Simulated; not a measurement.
**EuMg2Bi2 (P-3m1): equation of state with a fit**

Where is the equilibrium volume of EuMg2Bi2 (P-3m1), and how stiff is it? A script is to give an equation of state with a fit; the system is EuMg2Bi2 (P-3m1).

Computed with an electronic-structure code, driven from Python. Level of theory: DFT r2SCAN, plane waves, PAW.

## (1) Starting point

Symmetry: P-3m1, No. 164, trigonal system. The conventional cell has a = 4.772 Å, b = 4.772 Å, c = 7.837 Å, α = 90.00°, β = 90.00°, γ = 120.00°. Eu (site symmetry -3m) has 6 Bi at 3.38 Å as nearest neighbours. Mg (site symmetry 3m) is surrounded by 4 Bi at 2.92 to 2.96 Å. Around Bi (site symmetry 3m) lie 4 Mg at 2.92 to 2.96 Å.

The script holds or builds the structure itself.

## (2) The code

eos_eumg2bi2.py reads:

```python
import warnings

import dft as az
import numpy as np
from scipy.optimize import curve_fit

VECTORS = np.array([
    [4.7716, 0.0, 0.0],
    [-2.3858, 4.13233, 0.0],
    [0.0, 0.0, 7.8365],
])
SITES = [
    ("Eu", (0.0, 0.0, 0.0), 9.1),
    ("Mg", (2 / 3, 1 / 3, 0.6276), 0.0),
    ("Mg", (1 / 3, 2 / 3, 0.3724), 0.0),
    ("Bi", (2 / 3, 1 / 3, 0.24992), 0.0),
    ("Bi", (1 / 3, 2 / 3, 0.75008), 0.0),
]


def make_crystal(cell):
    crystal = az.Crystal(lattice=az.Lattice.of(cell))
    for symbol, position, moment in SITES:
        crystal = crystal.atom(symbol, position, moment=moment or None)
    return crystal

def vinet(v, e0, v0, b0, b1):
    eta = (v / v0) ** (1 / 3)
    return e0 + 2 * b0 * v0 / (b1 - 1) ** 2 * (2 - (5 + 3 * b1 * (eta - 1) - 3 * eta) * np.exp(-1.5 * (b1 - 1) * (eta - 1)))

warnings.simplefilter("ignore", az.DeckWarning)

volumes, energies = [], []
for scale in np.linspace(0.88, 1.12, 7):
    cell = VECTORS * scale ** (1 / 3)
    calc = make_crystal(cell).calculation()
    calc = calc.occupations(az.OccupationsMethod.FERMI_DIRAC, width=0.05).spin("collinear")
    calc = calc.functional("r2scan")
    calc = calc.pseudopotentials("paw")
    calc = calc.basis(500)
    calc = calc.kpoints(7, 7, 4)
    summary = calc.run(threads=1).report
    volumes.append(abs(np.linalg.det(cell)) / len(SITES))
    energies.append(summary["free_energy_ev"] / len(SITES))
    print(f"V = {volumes[-1]:8.4f} A^3/atom  F = {energies[-1]:.5f} eV/atom")

guess = (min(energies), volumes[int(np.argmin(energies))], 0.5, 4.5)
(e0, v0, b0, b1), _ = curve_fit(vinet, np.array(volumes), np.array(energies), p0=guess, maxfev=20000)
print(f"Vinet fit: V0 = {v0:.4f} A^3/atom, B0 = {160.21766 * b0:.1f} GPa, B1 = {b1:.2f}")
print("largest residual", round(1000 * float(np.abs(vinet(np.array(volumes), e0, v0, b0, b1) - energies).max()), 3), "meV/atom")
```

## (3) The calls as engine input

The package turns the script's settings into the engine's input (first run):

```yaml
crystal:
  lattice:
    - [4.572547797992156, 0.0, 0.0]
    - [-2.286273898996078, 3.9599456035872507, 0.0]
    - [0.0, 0.0, 7.509592341974502]
  atoms:
    - { symbol: Eu, position: [0.0, 0.0, 0.0], spin: 9.1 }
    - { symbol: Mg, position: [0.6666666666666666, 0.3333333333333333, 0.6276] }
    - { symbol: Mg, position: [0.3333333333333333, 0.6666666666666666, 0.3724] }
    - { symbol: Bi, position: [0.6666666666666666, 0.3333333333333333, 0.24992] }
    - { symbol: Bi, position: [0.3333333333333333, 0.6666666666666666, 0.75008] }
basis:
  ecutwfc: 500.0
kpoints:
  mp_grid:
    grid: [7, 7, 4]
hamiltonian:
  xc: r2scan
  pseudopotentials:
    kind: paw
magnetization:
  spin_polarized: true
scf:
  occupations:
    method: fermi_dirac
    width: 0.05
```

## (4) Launch

Command:

```bash
$ python eos_eumg2bi2.py
```

Log:

```text
V =  27.1953 A^3/atom  F = -7491.67430 eV/atom
V =  28.4314 A^3/atom  F = -7491.72033 eV/atom
V =  29.6676 A^3/atom  F = -7491.74705 eV/atom
V =  30.9037 A^3/atom  F = -7491.75805 eV/atom
V =  32.1399 A^3/atom  F = -7491.75625 eV/atom
V =  33.3760 A^3/atom  F = -7491.74404 eV/atom
V =  34.6122 A^3/atom  F = -7491.72332 eV/atom
Vinet fit: V0 = 31.3214 A^3/atom, B0 = 39.1 GPa, B1 = 4.20
largest residual 0.013 meV/atom
```

It took 11 min on 1 thread of Arm Neoverse V1, shared host; peak memory 1.2 GiB.

## (5) What changed from run to run

The engine's inputs for some of the other runs:

Run 4, against run 1:

```diff
@@ -3,3 +3,3 @@
-    - [4.572547797992156, 0.0, 0.0]
-    - [-2.286273898996078, 3.9599456035872507, 0.0]
-    - [0.0, 0.0, 7.509592341974502]
+    - [4.7716, 0.0, 0.0]
+    - [-2.3858, 4.13233, 0.0]
+    - [0.0, 0.0, 7.8365]
```

Run 6, against run 1:

```diff
@@ -3,3 +3,3 @@
-    - [4.572547797992156, 0.0, 0.0]
-    - [-2.286273898996078, 3.9599456035872507, 0.0]
-    - [0.0, 0.0, 7.509592341974502]
+    - [4.895592736297517, 0.0, 0.0]
+    - [-2.4477963681487585, 4.239710942238308, 0.0]
+    - [0.0, 0.0, 8.040135903679161]
```

Run 7, against run 1:

```diff
@@ -3,3 +3,3 @@
-    - [4.572547797992156, 0.0, 0.0]
-    - [-2.286273898996078, 3.9599456035872507, 0.0]
-    - [0.0, 0.0, 7.509592341974502]
+    - [4.955300971278546, 0.0, 0.0]
+    - [-2.477650485639273, 4.291419830380474, 0.0]
+    - [0.0, 0.0, 8.138196005831235]
```

Lines on the test bed's own set-up are left out of the output.

## (6) The engine's runs

One row for each of the 7 runs:

```
run  volume (Å³/atom)  energy from run 4 (meV/atom)  moment (μB/cell)  SCF cycles  CPU time (s)
  1            27.195                         83.76              7.00          19            84
  2            28.431                         37.72              7.00          21            93
  3            29.668                         11.00              7.00          19            87
  4            30.904                          0.00              7.00          21            94
  5            32.140                          1.80              7.00          20            93
  6            33.376                         14.01              7.00          19            91
  7            34.612                         34.73              7.00          20           100
```

Energies are free energies F = E - TS of the smeared occupations. 

## (7) What came out

| quantity | value |
| --- | --- |
| runs compared | 7 |
| range of energy | 83.76 meV/atom |
| lowest point, volume (Å³/atom) | 30.904 |
| equilibrium volume (fit) | 31.32 Å³/atom |
| bulk modulus (fit) | 39 GPa |

In words: From that minimum the energy rises by 84.4 meV an atom on the compressed side and 35.4 meV on the expanded side. Open f shells: without a Hubbard U, without spin-orbit coupling; the state reached hangs on the start and needn't be the lowest. Shape and fractional positions are held along the curve, so the bulk modulus is an upper value where they are free to relax. r2SCAN tends to overestimate the moments of itinerant magnets.
